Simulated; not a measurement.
# Ag: other elements on the same sites, part 2 of 3

Aim: put other elements on the sites of Ag (Ag → Li; Ag → K), relax each crystal within the symmetry of the start, and see how size, gap and stability follow.

DFT r2SCAN, scalar-relativistic, plane waves, PAW. The steps go on from the part before.

## 6. The substitution Ag → K

K starts from the relaxed positions of Ag, with all lengths scaled by 1.265, a guess from tabulated radii.

## 7. Quick check of gap, pressure and forces (K)

input.yaml reads:

```yaml
crystal:
  lattice:
    - [3.6719246114, 0.0, 0.0]
    - [-1.8359623056, 3.1799799942, 0.0]
    - [0.0, 0.0, 11.9936561528]
  atoms:
    - { symbol: K, position: [0.0, 0.0, 0.0] }
    - { symbol: K, position: [0.0, 0.0, 0.5] }
    - { symbol: K, position: [0.3333333333, 0.6666666667, 0.25] }
    - { symbol: K, position: [0.6666666667, 0.3333333333, 0.75] }
basis:
  ecutwfc: 500
kpoints:
  mp_grid: { grid: [6, 6, 2] }
hamiltonian:
  xc: r2scan
scf:
  occupations: { method: gaussian, width: 0.1 }
output:
  forces: true
  stress: true
  eigenvalues: true
```

The run is started by

```
> dft run input.yaml --threads 1 --pin off --max-ram 2560MiB --backend cpu --events-out ev --progress --plain --runs-dir out
```

Log (excerpt; [...] marks lines left out):

```text
[...]
SCF converged after 7 iterations
Free energy (F): -6166.751812 eV
[...]
E sigma→0 (E₀):  -6166.746011 eV
Entropy (-TS):   -0.011601 eV (-2.900 meV/atom)
Fermi energy:    6.505388 eV
[...]
--- Forces (eV/Å), atoms counted from 1 ---
  atom   1  K      0.00000000    -0.00000000     0.00000000
  atom   2  K      0.00000000     0.00000000     0.00000000
  atom   3  K     -0.00000000     0.00000000     0.00000000
  atom   4  K      0.00000000    -0.00000000     0.00000000
[...]
--- Stress (GPa, compression-positive) ---
       11.415241       0.000000       0.000000
        0.000000      11.415241       0.000000
        0.000000       0.000000      10.627020
  P = ⅓ Tr σ = 11.1525 GPa (111.525 kbar)
--- Band table (eV; the first three rows and the last of 14) ---
[... band rows left out ...]
[...]
```

It took 8.3 s on 1 thread of Intel Xeon Platinum 8259CL at 2.50GHz (Skylake/Cascade Lake), shared host; peak memory 0.68 GiB.

Read-out: pressure 11.2 GPa, largest force 0.00 eV/Å, gap on this mesh none (metal). Stress or forces are large, so a loose relaxation on a coarse mesh comes first.

## 8. Coarse relaxation (K)

input.yaml: that of step 7 with these lines changed.

```diff
@@ -22 +22,6 @@
   eigenvalues: true
+relax:
+  adjacent_minimum: "off"
+  f_tol: 0.05
+  max_steps: 60
+  cell: { stress_tol: 0.5 }
```

The run is started by

```
> dft run input.yaml --threads 1 --pin off --max-ram 2560MiB --backend cpu --events-out ev --progress --plain --runs-dir out
```

Log:

```text
Warning: RAYON_NUM_THREADS=1 ignored (pool sized by the plan → 1); use --threads N
Engine: dft, x86_64-unknown-linux-gnu
Pseudopotentials: kind: paw
Pseudopotential: K, paw, valence charge 9, recommended cutoff 500 eV (meta_gga), K.paw
Functional definition: r2SCAN
  parameter k0 = 0.174
  parameter k1 = 0.065
  parameter a1 = 4.9479
  exchange = r2scan_x(k0 = k0, k1 = k1, a1 = a1)
  correlation = r2scan_c
Crystal: 4 atoms, lattice volume = 140.046 Å³
Basis set: ecut = 500 eV, 3583 PW (Γ), exchange–correlation on 108×108×360 points (64 copies of the dense FFT grid, shifted against one another)
Bands: 22, of which v1, the nominal top of the filled ones, is band 18 counted from 1 (17 counted from 0)
Symmetry: 24 space group operations
Space group: P63/mmc (ITA 194), of the structure as read, at distance tolerance 5.2e-5 Å
k-points: 14 of 72
Non-local potential: K, projectors of the file, l = 0: 3, l = 1: 2, l = 2: 2
PAW form: soft (Blöchl's): semilocal exchange-correlation on the pseudo side does not see the compensation charge
PAW frozen core: K, regenerated for the run's functional (the file was generated under x = pbe(κ = 0.804, μ = 0.2195149727645171), c = pbe(β = 0.06672455060314922))
PAW one-centre angular grid: K, 302 points (default); XC on 160 Gauss nodes
Initial density: superposition of atomic densities (neutral atoms: chi_scale 0, normalization atom), corrected by the library's trained network
Initial wavefunctions: pseudopotential atomic-orbital guess
Functional: x = r2scan, c = r2scan; τ floored in thin density (d = 2e-4 eV/Å³)
SCF iter   1: F=—  HF=-6166.709491 eV  |F-HF|=—  |Δ(HF+E_count)|=         —  Δρ=3.23e-3  dr2=7.73e-3  dr2_τ=2.93e-3  ethr=1.77e-3  ⟨swp⟩=5.5  Hψ=1525  notcnv=0
preconditioner: auto → Resta (q_TF=auto, 2.176 Å⁻¹)  ε∞=8.7  [insulator: Δε(μ)=0.157 eV  Ē_g=2.255 eV  σ=0.100 eV  W_gap=0.72  n_scr=26 (ndim 8)  ℏωp=6.3 eV  f_vac=0.000  D(μ)=2.29/eV (n_scr^D=6)  ε∞_Penn≈8.7]
SCF iter   2: F=—  HF=-6166.751443 eV  |F-HF|=—  |Δ(HF+E_count)|=   4.20e-2  Δρ=1.69e-3  dr2=2.39e-3  dr2_τ=1.49e-4  ethr=2.15e-5  ⟨swp⟩=2.0  Hψ=697  notcnv=0  defer=3
SCF iter   3: F=—  HF=-6166.751387 eV  |F-HF|=—  |Δ(HF+E_count)|=   5.59e-5  Δρ=2.93e-4  dr2=1.45e-4  dr2_τ=8.09e-6  ethr=6.63e-6  ⟨swp⟩=2.0  Hψ=486  notcnv=0  defer=3
SCF iter   4: F=—  HF=-6166.751754 eV  |F-HF|=—  |Δ(HF+E_count)|=   3.68e-4  Δρ=1.13e-4  dr2=1.76e-5  dr2_τ=1.16e-6  ethr=4.02e-7  ⟨swp⟩=2.0  Hψ=566  notcnv=0  defer=3
SCF iter   5: F=—  HF=-6166.751810 eV  |F-HF|=—  |Δ(HF+E_count)|=   5.60e-5  Δρ=2.20e-5  dr2=6.63e-7  dr2_τ=6.25e-8  ethr=4.90e-8  ⟨swp⟩=2.0  Hψ=506  notcnv=0  defer=3
SCF iter   6: F=—  HF=-6166.751812 eV  |F-HF|=—  |Δ(HF+E_count)|=   1.45e-6  Δρ=7.95e-6  dr2=1.63e-7  dr2_τ=5.48e-9  ethr=2.78e-10  ⟨swp⟩=6.4  Hψ=1425  notcnv=0
SCF iter   7: F=-6166.751812 eV  HF=-6166.751812 eV  |F-HF|=1.63e-8  |Δ(HF+E_count)|=   5.51e-9  Δρ=2.76e-6  dr2=2.08e-8  dr2_τ=2.52e-10  ethr=2.78e-10  ⟨swp⟩=4.0  Hψ=938  notcnv=0
SCF 1 converged in 7 iterations: F = -6166.751812 eV  dr2 = 2.08e-8
relax step   1: F+E_penalty+E_count = -6166.75181195 eV  Δ(F+E_penalty+E_count) = +0.000e0 eV  max|allowed force component| = 5.782e-18 eV/Å  Δτ_max = 0.0000 Å  P = +11.153 GPa  Ω = 140.046 Å³  (7 SCF iters, dr2 threshold 1.00e-7 eV, accepted)
Crystal: 4 atoms, lattice volume = 161.345 Å³
Basis set: ecut = 500 eV, 4035 PW (Γ), exchange–correlation on 108×108×360 points (64 copies of the dense FFT grid, shifted against one another)
Initial density: handed on by an earlier stage of this run
Initial wavefunctions: those handed on with the density
iter 1 solved again at ethr=8.49e-5 eV; its pass at ethr=3.10e-3 eV (dr2=3.06e-2 eV) is discarded
SCF iter   1: F=—  HF=-6166.986483 eV  |F-HF|=—  |Δ(HF+E_count)|=         —  Δρ=3.58e-3  dr2=3.10e-2  dr2_τ=3.83e-1  ethr=8.49e-5  ⟨swp⟩=1.1  Hψ=1709  notcnv=0
preconditioner: auto → Resta (q_TF=auto, 2.125 Å⁻¹)  ε∞=7.8  [insulator: Δε(μ)=0.325 eV  Ē_g=2.245 eV  σ=0.100 eV  W_gap=0.96  n_scr=26 (ndim 8)  ℏωp=5.8 eV  f_vac=0.000  D(μ)=0.89/eV (n_scr^D=2)  ε∞_Penn≈7.8]
SCF iter   2: F=—  HF=-6167.950340 eV  |F-HF|=—  |Δ(HF+E_count)|=   9.64e-1  Δρ=1.60e-3  dr2=4.44e-3  dr2_τ=1.86e-3  ethr=8.49e-5  ⟨swp⟩=2.0  Hψ=616  notcnv=0
SCF iter   3: F=—  HF=-6167.951165 eV  |F-HF|=—  |Δ(HF+E_count)|=   8.26e-4  Δρ=9.85e-4  dr2=1.98e-3  dr2_τ=1.07e-4  ethr=1.23e-5  ⟨swp⟩=1.7  Hψ=332  notcnv=0
SCF iter   4: F=—  HF=-6167.951514 eV  |F-HF|=—  |Δ(HF+E_count)|=   3.48e-4  Δρ=2.17e-4  dr2=7.42e-5  dr2_τ=7.03e-6  ethr=5.51e-6  ⟨swp⟩=2.7  Hψ=503  notcnv=0
SCF iter   5: F=—  HF=-6167.951595 eV  |F-HF|=—  |Δ(HF+E_count)|=   8.16e-5  Δρ=6.70e-5  dr2=4.49e-6  dr2_τ=1.23e-6  ethr=2.06e-7  ⟨swp⟩=2.0  Hψ=502  notcnv=0
SCF iter   6: F=—  HF=-6167.951595 eV  |F-HF|=—  |Δ(HF+E_count)|=   1.31e-7  Δρ=1.72e-5  dr2=5.04e-7  dr2_τ=5.77e-8  ethr=1.25e-8  ⟨swp⟩=2.7  Hψ=568  notcnv=0
SCF iter   7: F=-6167.951596 eV  HF=-6167.951596 eV  |F-HF|=3.83e-9  |Δ(HF+E_count)|=   1.86e-7  Δρ=1.65e-6  dr2=6.44e-9  dr2_τ=2.35e-10  ethr=1.11e-9  ⟨swp⟩=4.9  Hψ=1210  notcnv=0
SCF 2 converged in 7 iterations: F = -6167.951596 eV  dr2 = 6.44e-9
relax step   2: F+E_penalty+E_count = -6167.95159554 eV  Δ(F+E_penalty+E_count) = -1.200e0 eV  max|allowed force component| = 1.156e-17 eV/Å  Δτ_max = 0.0000 Å  P = +7.170 GPa  Ω = 161.345 Å³  energy of the carried Pulay correction = -1.958e-3 eV  (7 SCF iters, dr2 threshold 4.00e-7 eV, accepted)
Crystal: 4 atoms, lattice volume = 184.143 Å³
Basis set: ecut = 500 eV, 4697 PW (Γ), exchange–correlation on 108×108×360 points (64 copies of the dense FFT grid, shifted against one another)
iter 1 solved again at ethr=6.40e-5 eV; its pass at ethr=3.10e-3 eV (dr2=2.30e-2 eV) is discarded
SCF iter   1: F=—  HF=-6167.886269 eV  |F-HF|=—  |Δ(HF+E_count)|=         —  Δρ=2.92e-3  dr2=2.34e-2  dr2_τ=3.31e-1  ethr=6.40e-5  ⟨swp⟩=1.0  Hψ=1693  notcnv=0
preconditioner: auto → Resta (q_TF=auto, 2.078 Å⁻¹)  ε∞=7.0  [insulator: Δε(μ)=0.328 eV  Ē_g=2.237 eV  σ=0.100 eV  W_gap=0.96  n_scr=38 (ndim 8)  ℏωp=5.5 eV  f_vac=0.000  D(μ)=0.88/eV (n_scr^D=2)  ε∞_Penn≈7.0]
SCF iter   2: F=—  HF=-6168.764728 eV  |F-HF|=—  |Δ(HF+E_count)|=   8.78e-1  Δρ=1.33e-3  dr2=3.09e-3  dr2_τ=1.55e-3  ethr=6.40e-5  ⟨swp⟩=2.0  Hψ=616  notcnv=0
SCF iter   3: F=—  HF=-6168.765255 eV  |F-HF|=—  |Δ(HF+E_count)|=   5.27e-4  Δρ=8.14e-4  dr2=1.40e-3  dr2_τ=9.26e-5  ethr=8.58e-6  ⟨swp⟩=1.7  Hψ=332  notcnv=0
SCF iter   4: F=—  HF=-6168.765491 eV  |F-HF|=—  |Δ(HF+E_count)|=   2.35e-4  Δρ=2.00e-4  dr2=7.07e-5  dr2_τ=7.29e-6  ethr=3.89e-6  ⟨swp⟩=2.7  Hψ=503  notcnv=0
SCF iter   5: F=—  HF=-6168.765563 eV  |F-HF|=—  |Δ(HF+E_count)|=   7.28e-5  Δρ=6.70e-5  dr2=5.42e-6  dr2_τ=1.44e-6  ethr=1.96e-7  ⟨swp⟩=2.0  Hψ=501  notcnv=0
SCF iter   6: F=—  HF=-6168.765562 eV  |F-HF|=—  |Δ(HF+E_count)|=   1.26e-6  Δρ=2.04e-5  dr2=7.15e-7  dr2_τ=1.01e-7  ethr=1.51e-8  ⟨swp⟩=2.7  Hψ=560  notcnv=0
SCF iter   7: F=-6168.765562 eV  HF=-6168.765562 eV  |F-HF|=2.85e-9  |Δ(HF+E_count)|=   4.19e-8  Δρ=2.56e-6  dr2=1.33e-8  dr2_τ=1.29e-9  ethr=1.11e-9  ⟨swp⟩=4.9  Hψ=1212  notcnv=0
SCF 3 converged in 7 iterations: F = -6168.765562 eV  dr2 = 1.33e-8
relax step   3: F+E_penalty+E_count = -6168.76556226 eV  Δ(F+E_penalty+E_count) = -8.140e-1 eV  max|allowed force component| = 5.782e-18 eV/Å  Δτ_max = 0.0000 Å  P = +4.489 GPa  Ω = 184.143 Å³  energy of the carried Pulay correction = -3.772e-3 eV  (7 SCF iters, dr2 threshold 4.00e-7 eV, accepted)
[... 12 lines left out ...]
relax step   4: F+E_penalty+E_count = -6169.30933589 eV  Δ(F+E_penalty+E_count) = -5.438e-1 eV  max|allowed force component| = 3.469e-18 eV/Å  Δτ_max = 0.0000 Å  P = +2.684 GPa  Ω = 208.955 Å³  energy of the carried Pulay correction = -5.482e-3 eV  (7 SCF iters, dr2 threshold 4.00e-7 eV, accepted)
[... 12 lines left out ...]
relax step   5: F+E_penalty+E_count = -6169.64767850 eV  Δ(F+E_penalty+E_count) = -3.383e-1 eV  max|allowed force component| = 5.060e-19 eV/Å  Δτ_max = 0.0000 Å  P = +1.450 GPa  Ω = 235.830 Å³  energy of the carried Pulay correction = -7.088e-3 eV  (7 SCF iters, dr2 threshold 4.00e-7 eV, accepted)
[... 13 lines left out ...]
relax step   6: F+E_penalty+E_count = -6169.82402936 eV  Δ(F+E_penalty+E_count) = -1.764e-1 eV  max|allowed force component| = 6.505e-19 eV/Å  Δτ_max = 0.0000 Å  P = +0.561 GPa  Ω = 264.859 Å³  energy of the carried Pulay correction = -8.593e-3 eV  (8 SCF iters, dr2 threshold 4.00e-7 eV, accepted)
[... 12 lines left out ...]
relax step   7: F+E_penalty+E_count = -6169.86375035 eV  Δ(F+E_penalty+E_count) = -3.972e-2 eV  max|allowed force component| = 7.680e-20 eV/Å  Δτ_max = 0.0000 Å  P = +0.039 GPa  Ω = 287.122 Å³  energy of the carried Pulay correction = -9.617e-3 eV  (7 SCF iters, dr2 threshold 4.00e-7 eV, accepted)
Basis set: ecut = 500 eV, 7357 PW (Γ), exchange–correlation on 144×144×480 points (64 copies of the dense FFT grid, shifted against one another)
Initial wavefunctions: pseudopotential atomic-orbital guess (no wavefunctions were taken with the density)
iter 1 solved again at ethr=7.02e-7 eV; its pass at ethr=3.10e-3 eV (dr2=2.53e-4 eV) is discarded
SCF iter   1: F=—  HF=-6169.911047 eV  |F-HF|=—  |Δ(HF+E_count)|=         —  Δρ=8.79e-4  dr2=2.42e-4  dr2_τ=6.18e-4  ethr=7.02e-7  ⟨swp⟩=3.3  Hψ=2183  notcnv=0
preconditioner: auto → Resta (q_TF=auto, 1.930 Å⁻¹)  ε∞=5.7  [insulator: Δε(μ)=0.322 eV  Ē_g=2.032 eV  σ=0.100 eV  W_gap=0.95  n_scr=38 (ndim 8)  ℏωp=4.4 eV  f_vac=0.000  D(μ)=0.91/eV (n_scr^D=2)  ε∞_Penn≈5.7]
SCF iter   2: F=—  HF=-6169.912196 eV  |F-HF|=—  |Δ(HF+E_count)|=   1.15e-3  Δρ=4.61e-4  dr2=6.27e-5  dr2_τ=1.19e-4  ethr=6.72e-7  ⟨swp⟩=2.0  Hψ=563  notcnv=0
SCF iter   3: F=—  HF=-6169.912406 eV  |F-HF|=—  |Δ(HF+E_count)|=   2.10e-4  Δρ=2.25e-5  dr2=5.68e-7  dr2_τ=3.07e-7  ethr=1.74e-7  ⟨swp⟩=2.0  Hψ=559  notcnv=0
SCF iter   4: F=—  HF=-6169.912340 eV  |F-HF|=—  |Δ(HF+E_count)|=   6.63e-5  Δρ=5.17e-6  dr2=1.43e-8  dr2_τ=3.20e-8  ethr=1.58e-9  ⟨swp⟩=2.0  Hψ=563  notcnv=0
SCF iter   5: F=-6169.912340 eV  HF=-6169.912340 eV  |F-HF|=3.27e-10  |Δ(HF+E_count)|=   2.42e-8  Δρ=6.08e-7  dr2=4.95e-10  dr2_τ=2.20e-10  ethr=1.11e-11  ⟨swp⟩=6.7  Hψ=1436  notcnv=0
SCF 8 converged in 5 iterations: F = -6169.912340 eV  dr2 = 4.95e-10
relax step   8: F+E_penalty+E_count = -6169.91233993 eV  Δ(F+E_penalty+E_count) = -4.859e-2 eV  max|allowed force component| = 3.944e-31 eV/Å  Δτ_max = 0.0000 Å  P = +0.262 GPa  Ω = 287.122 Å³  stress off target by 2.83e-1 GPa  SCF on the basis re-selected at this cell (its energy is not comparable with the rows above)  (5 SCF iters)
basis re-selected at this cell: Δ(F+E_penalty+E_count) = -4.859e-2 eV, ΔP = +0.223 GPa vs the last step (what re-selecting the basis moved, of the pressure what is left beyond the Pulay correction that the steps carried, after the strain that the cell walked since its last selection, with what the two solves' SCF thresholds leave and, on support functions, any second-order correction that the steps lacked; it is no measure of the basis error at this ecutwfc). The dense FFT grid was sized anew with the basis: this SCF ran on 36×36×120 points, the steps before it on 27×27×90, so part of this shift can come from that change (see relax.cell in the input reference). This SCF's stress stands 2.83e-1 GPa from its target on what of the cell is left free (relax.cell.stress_tol is 5.00e-1 GPa) and its largest allowed force component is 3.94e-31 eV/Å (relax.f_tol is 5.00e-2 eV/Å): within both
SCF converged after 5 iterations
Free energy (F): -6169.912340 eV
Harris-Foulkes:  -6169.912340 eV  (|F-HF|=3.27e-10)
Internal energy: -6169.907819 eV  (E = F + TS)
E sigma→0 (E₀):  -6169.910080 eV
Entropy (-TS):   -0.004521 eV (-1.130 meV/atom)
Fermi energy:    1.865115 eV
--- Per-component energies (eV) ---
  E_band       = -593.505815
  E_kinetic    = 1009.241897
  E_local      = -2993.936015  (includes V_loc(G=0)·N_el)
  E_nonlocal   = 51.220076
  E_hartree    = 1066.245690
  E_xc         = -529.193446
  E_vxc        = -736.401614  (∫ρ·V_xc dr)
  E_paw        = -3151.645496  (= ΣΔE_a)
  E_vpaw       = -100.766929  (= ΣTr[D̂ρ^β])
  E_aug_tail   = -0.000009  (compensation charges beyond the density's cutoff)
  E_vtau       = 44.645299  (kinetic-family band-sum trace: ∫τ·v_τ [+ j·A + Jᵃ·Aᵃ] dr)
  E_ewald      = -1621.055778
  E_core_change = -0.784740  (= ΣΔE_core)
  E_smearing   = -0.004521  (= −TS)
  E_closure    = -0.000000  (closes the sum)
  Σ components = -6169.912340   (vs F -6169.912340, Δ=0.00e0)
--- Forces (eV/Å), atoms counted from 1 ---
  atom   1  K      0.00000000    -0.00000000    -0.00000000
  atom   2  K     -0.00000000     0.00000000     0.00000000
  atom   3  K      0.00000000     0.00000000     0.00000000
  atom   4  K      0.00000000     0.00000000     0.00000000
  max |Σ_I F_I| component: 5.26e-31 eV/Å
--- Stress (GPa, compression-positive) ---
        0.283416       0.000000       0.000000
        0.000000       0.283416       0.000000
        0.000000       0.000000       0.218307
  P = ⅓ Tr σ = 0.2617 GPa (2.617 kbar)
--- Band table (eV; the first three rows and the last of 14) ---
  k-point 0: bands = ["-31.6489", "-31.6465", "-31.6464", "-31.6439", "-14.4012", "-14.3614", "-14.3610", "-14.3308", "-14.3308", "-14.3251", "-14.3251", "-14.3250", "-14.3250", "-14.3205", "-14.3192", "-14.3192", "-0.4299", "0.3702", "0.3705", "2.4296", "2.4937", "5.0252"]
  k-point 1: bands = ["-31.6482", "-31.6482", "-31.6447", "-31.6447", "-14.3895", "-14.3895", "-14.3325", "-14.3325", "-14.3291", "-14.3291", "-14.3291", "-14.3291", "-14.3209", "-14.3209", "-14.3209", "-14.3209", "-0.2247", "-0.2247", "1.2963", "1.2963", "3.7489", "3.7489"]
  k-point 2: bands = ["-31.6479", "-31.6458", "-31.6457", "-31.6435", "-14.3944", "-14.3645", "-14.3644", "-14.3437", "-14.3354", "-14.3352", "-14.3337", "-14.3314", "-14.3283", "-14.3282", "-14.3233", "-14.3213", "-0.1214", "0.6595", "0.6598", "2.6536", "2.7324", "4.9674"]
  k-point 13: bands = ["-31.6434", "-31.6434", "-31.6433", "-31.6433", "-14.3784", "-14.3784", "-14.3750", "-14.3750", "-14.3628", "-14.3628", "-14.3604", "-14.3604", "-14.3399", "-14.3399", "-14.3389", "-14.3389", "2.7674", "2.7674", "2.9565", "2.9565", "2.9854", "2.9854"]
--- Relaxed structure (7 steps of the walk, 7 accepted, 1 SCFs on fresh bases) ---
  F+E_penalty+E_count = -6169.91233993 eV   max|allowed force component| = 3.944e-31 eV/Å   (the final SCF, on the basis selected at the relaxed cell)
  cell:  # Å, volume = 287.1224 Å³
    - [4.699350143318076, -7.388957816116529e-11, 0.0]
    - [-2.349675071595048, 4.069756605428441, 0.0]
    - [0.0, 0.0, 15.012772002379858]
  atoms:
    - { symbol: K, position: [8.227231019009508e-36, -1.8512304226770293e-35, 3.3976687599962997e-38] }
    - { symbol: K, position: [6.701604472886015e-36, 1.1217786054559694e-35, 0.5] }
    - { symbol: K, position: [0.3333333333333334, 0.6666666666666669, 0.25] }
    - { symbol: K, position: [0.6666666666666667, 0.3333333333333333, 0.7499999999999999] }
```

Wall time 77 s (1 thread of Intel Xeon Platinum 8259CL at 2.50GHz (Skylake/Cascade Lake), shared host); peak memory 1.2 GiB.

Relaxation path:

| step | E - E(step 1) (eV/cell) | largest force component (eV/Å) | pressure (GPa) | volume (Å³) |
| --- | --- | --- | --- | --- |
| 1 | 0.0000 | 0.0000 | 11.15 | 140.05 |
| 2 | -1.1998 | 0.0000 | 7.17 | 161.35 |
| 3 | -2.0137 | 0.0000 | 4.49 | 184.14 |
| 4 | -2.5575 | 0.0000 | 2.68 | 208.96 |
| 5 | -2.8959 | 0.0000 | 1.45 | 235.83 |
| 6 | -3.0722 | 0.0000 | 0.56 | 264.86 |
| 7 | -3.1119 | 0.0000 | 0.04 | 287.12 |
| 8 | -3.1605 | 0.0000 | 0.26 | 287.12 |

Step 1 is the start. Step 8 repeats the geometry before it on a plane-wave basis chosen anew for that cell, so its energy need not be comparable with the rows above.

|  | before | after | change |
| --- | --- | --- | --- |
| a (Å) | 3.672 | 4.699 | +28.0 % |
| b (Å) | 3.672 | 4.699 | +28.0 % |
| c (Å) | 11.994 | 15.013 | +25.2 % |
| volume (Å³/atom) | 35.01 | 71.78 | +105.0 % |
| shortest distance (Å) | 3.672 | 4.631 | +26.1 % |
| space group (0.01 Å) | P6_3/mmc | P6_3/mmc | same |

The run keeps the 24 symmetry operations of the start, so it could not have lowered the symmetry.

(Part 2 of 3 ends here.)
